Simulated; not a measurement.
**Nb2Co3Ge: a trial structure relaxed**

Where does Nb2Co3Ge go from the start given, structure listed in a database for this formula (P6_3/mmc, No. 194)?

Program: an electronic-structure code. Level of theory: DFT PBEsol, scalar-relativistic, plane waves, PAW. These are calculated values, not measurements.

### 1 The structure to begin with

The structure is hexagonal, space group P6_3/mmc (No. 194). The conventional cell has a = 4.865 Å, b = 4.865 Å, c = 7.620 Å, α = 90.00°, β = 90.00°, γ = 120.00°. Nb (site symmetry 3m) has 9 Co at 2.74 to 2.83 Å and 3 Ge at 2.85 Å and 4 Nb at 2.87 to 2.96 Å as nearest neighbours. Around Co (site symmetry mm2) lie 4 Co at 2.36 to 2.51 Å and 2 Ge at 2.39 Å. Around Ge (site symmetry -3m) lie 6 Co at 2.39 Å.

As a file:

```cif
data_structure
_symmetry_space_group_name_H-M 'P 1'
_symmetry_Int_Tables_number 1
_cell_length_a 4.8655
_cell_length_b 4.8655
_cell_length_c 7.6201
_cell_angle_alpha 90.000
_cell_angle_beta 90.000
_cell_angle_gamma 120.000
_cell_volume 156.22
loop_
_atom_site_label
_atom_site_type_symbol
_atom_site_fract_x
_atom_site_fract_y
_atom_site_fract_z
_atom_site_occupancy
Nb1 Nb 0.66667 0.33333 0.93859 1
Nb2 Nb 0.33333 0.66667 0.06141 1
Nb3 Nb 0.33333 0.66667 0.43859 1
Nb4 Nb 0.66667 0.33333 0.56141 1
Co1 Co 0.17174 0.34348 0.75000 1
Co2 Co 0.65652 0.82826 0.75000 1
Co3 Co 0.17174 0.82826 0.75000 1
Co4 Co 0.82826 0.65652 0.25000 1
Co5 Co 0.34348 0.17174 0.25000 1
Co6 Co 0.82826 0.17174 0.25000 1
Ge1 Ge 0.00000 0.00000 0.00000 1
Ge2 Ge 0.00000 0.00000 0.50000 1
```

### 2 A first look at the start

Input file input.yaml:

```yaml
crystal:
  lattice:
    - [4.8654643462, 0.0, 0.0]
    - [-2.4327321731, 4.213615725, 0.0]
    - [0.0, 0.0, 7.62013786]
  atoms:
    - { symbol: Nb, position: [0.66666667, 0.33333333, 0.93859077] }
    - { symbol: Nb, position: [0.33333333, 0.66666667, 0.06140923] }
    - { symbol: Nb, position: [0.33333333, 0.66666667, 0.43859077] }
    - { symbol: Nb, position: [0.66666667, 0.33333333, 0.56140923] }
    - { symbol: Co, position: [0.17174112, 0.34348224, 0.75], spin: 3.0 }
    - { symbol: Co, position: [0.65651776, 0.82825888, 0.75], spin: 3.0 }
    - { symbol: Co, position: [0.17174112, 0.82825888, 0.75], spin: 3.0 }
    - { symbol: Co, position: [0.82825888, 0.65651776, 0.25], spin: 3.0 }
    - { symbol: Co, position: [0.34348224, 0.17174112, 0.25], spin: 3.0 }
    - { symbol: Co, position: [0.82825888, 0.17174112, 0.25], spin: 3.0 }
    - { symbol: Ge, position: [0.0, 0.0, 0.0] }
    - { symbol: Ge, position: [0.0, 0.0, 0.5] }
basis:
  ecutwfc: 420
kpoints:
  mp_grid: { grid: [6, 6, 4] }
hamiltonian:
  xc: pbesol
scf:
  occupations: { method: gaussian, width: 0.1 }
  lower_state_search: "off"
output:
  forces: true
  stress: true
  eigenvalues: true
  populations: true
magnetization:
  spin_polarized: true
```

Launch:

```
$ dft run input.yaml --threads 1 --pin off --max-ram 2560MiB --backend cpu --events-out ev --progress --plain --runs-dir out
```

What it wrote, cut to the lines that bear on the results:

```text
Warning: RAYON_NUM_THREADS=1 ignored (pool sized by the plan → 1); use --threads N
[...]
Pseudopotentials: kind: paw
Pseudopotential: Nb, paw, valence charge 13, recommended cutoff 420 eV (normal), Nb.paw
Pseudopotential: Co, paw, valence charge 17, recommended cutoff 420 eV (normal), Co.paw
Pseudopotential: Ge, paw, valence charge 14, recommended cutoff 420 eV (normal), Ge.paw
Functional definition: PBEsol
[...]
Crystal: 12 atoms, lattice volume = 156.222 Å³
Basis set: ecut = 420 eV, 3031 PW (Γ), exchange–correlation on 72×72×108 points (8 copies of the dense FFT grid, shifted against one another)
Bands: 120, of which v1, the nominal top of the filled ones, is band 91 counted from 1 (90 counted from 0)
Symmetry: 24 space group operations
Space group: P63/mmc (ITA 194), of the structure as read, at distance tolerance 5.4e-5 Å
[...]
WARN: the starting moments were not kept: the SCF closed with an absolute magnetisation of 2.5e-5 μB, where they sum to 18 μB in size (6 sites). That is at most 0.1 of that sum. Measured as dr2_m measures the in/out step, that magnetisation stands 1.2e-10 eV from none, at or under the [...]
  atom   6  Co    -0.05976669    -0.03450631    -0.00000000
  atom   7  Co     0.05976669    -0.03450631     0.00000000
  atom   8  Co     0.00000000    -0.06901263    -0.00000000
[...]
--- Stress (GPa, compression-positive) ---
       -4.200612      -0.000000       0.000000
        0.000000      -4.200612      -0.000000
       -0.000000      -0.000000      -5.398667
  P = ⅓ Tr σ = -4.6000 GPa (-46.000 kbar)
--- Band table (eV; the first three rows and the last of 42) ---
[...]
--- Löwdin populations: 12 sites ---
  site symbol       q [e]    m [muB]
     0     Nb     13.0114    -0.0000
     1     Nb     13.0114    -0.0000
     2     Nb     13.0114    -0.0000
     3     Nb     13.0114    -0.0000
     4     Co     16.5991     0.0000
     5     Co     16.5991     0.0000
     6     Co     16.5991     0.0000
     7     Co     16.5991     0.0000
     8     Co     16.5991     0.0000
     9     Co     16.5991     0.0000
    10     Ge     14.4572     0.0000
    11     Ge     14.4572     0.0000
  spilling = 0.007941 (of n_electrons = 182.000000)
```

Run time: 2.2 min. Hardware: 1 thread of Intel Xeon Platinum 8259CL at 2.50GHz (Skylake/Cascade Lake), shared host; peak memory 0.94 GiB.

Per atom:

| atom | Löwdin electrons |
| --- | --- |
| Nb1 | 13.01 |
| Nb2 | 13.01 |
| Nb3 | 13.01 |
| Nb4 | 13.01 |
| Co5 | 16.60 |
| Co6 | 16.60 |
| Co7 | 16.60 |
| Co8 | 16.60 |
| Co9 | 16.60 |
| Co10 | 16.60 |
| Ge11 | 14.46 |
| Ge12 | 14.46 |

The Löwdin counts miss 1.44 of the 182 electrons, which the atomic orbitals do not span, so they are no charges.

The probe gives pressure -4.6 GPa, largest force 0.07 eV/Å, gap on this mesh none (metal). With stress or forces this large, a rough relaxation on a coarse mesh goes ahead of the careful one.

(Continued in part 2 of 3.)
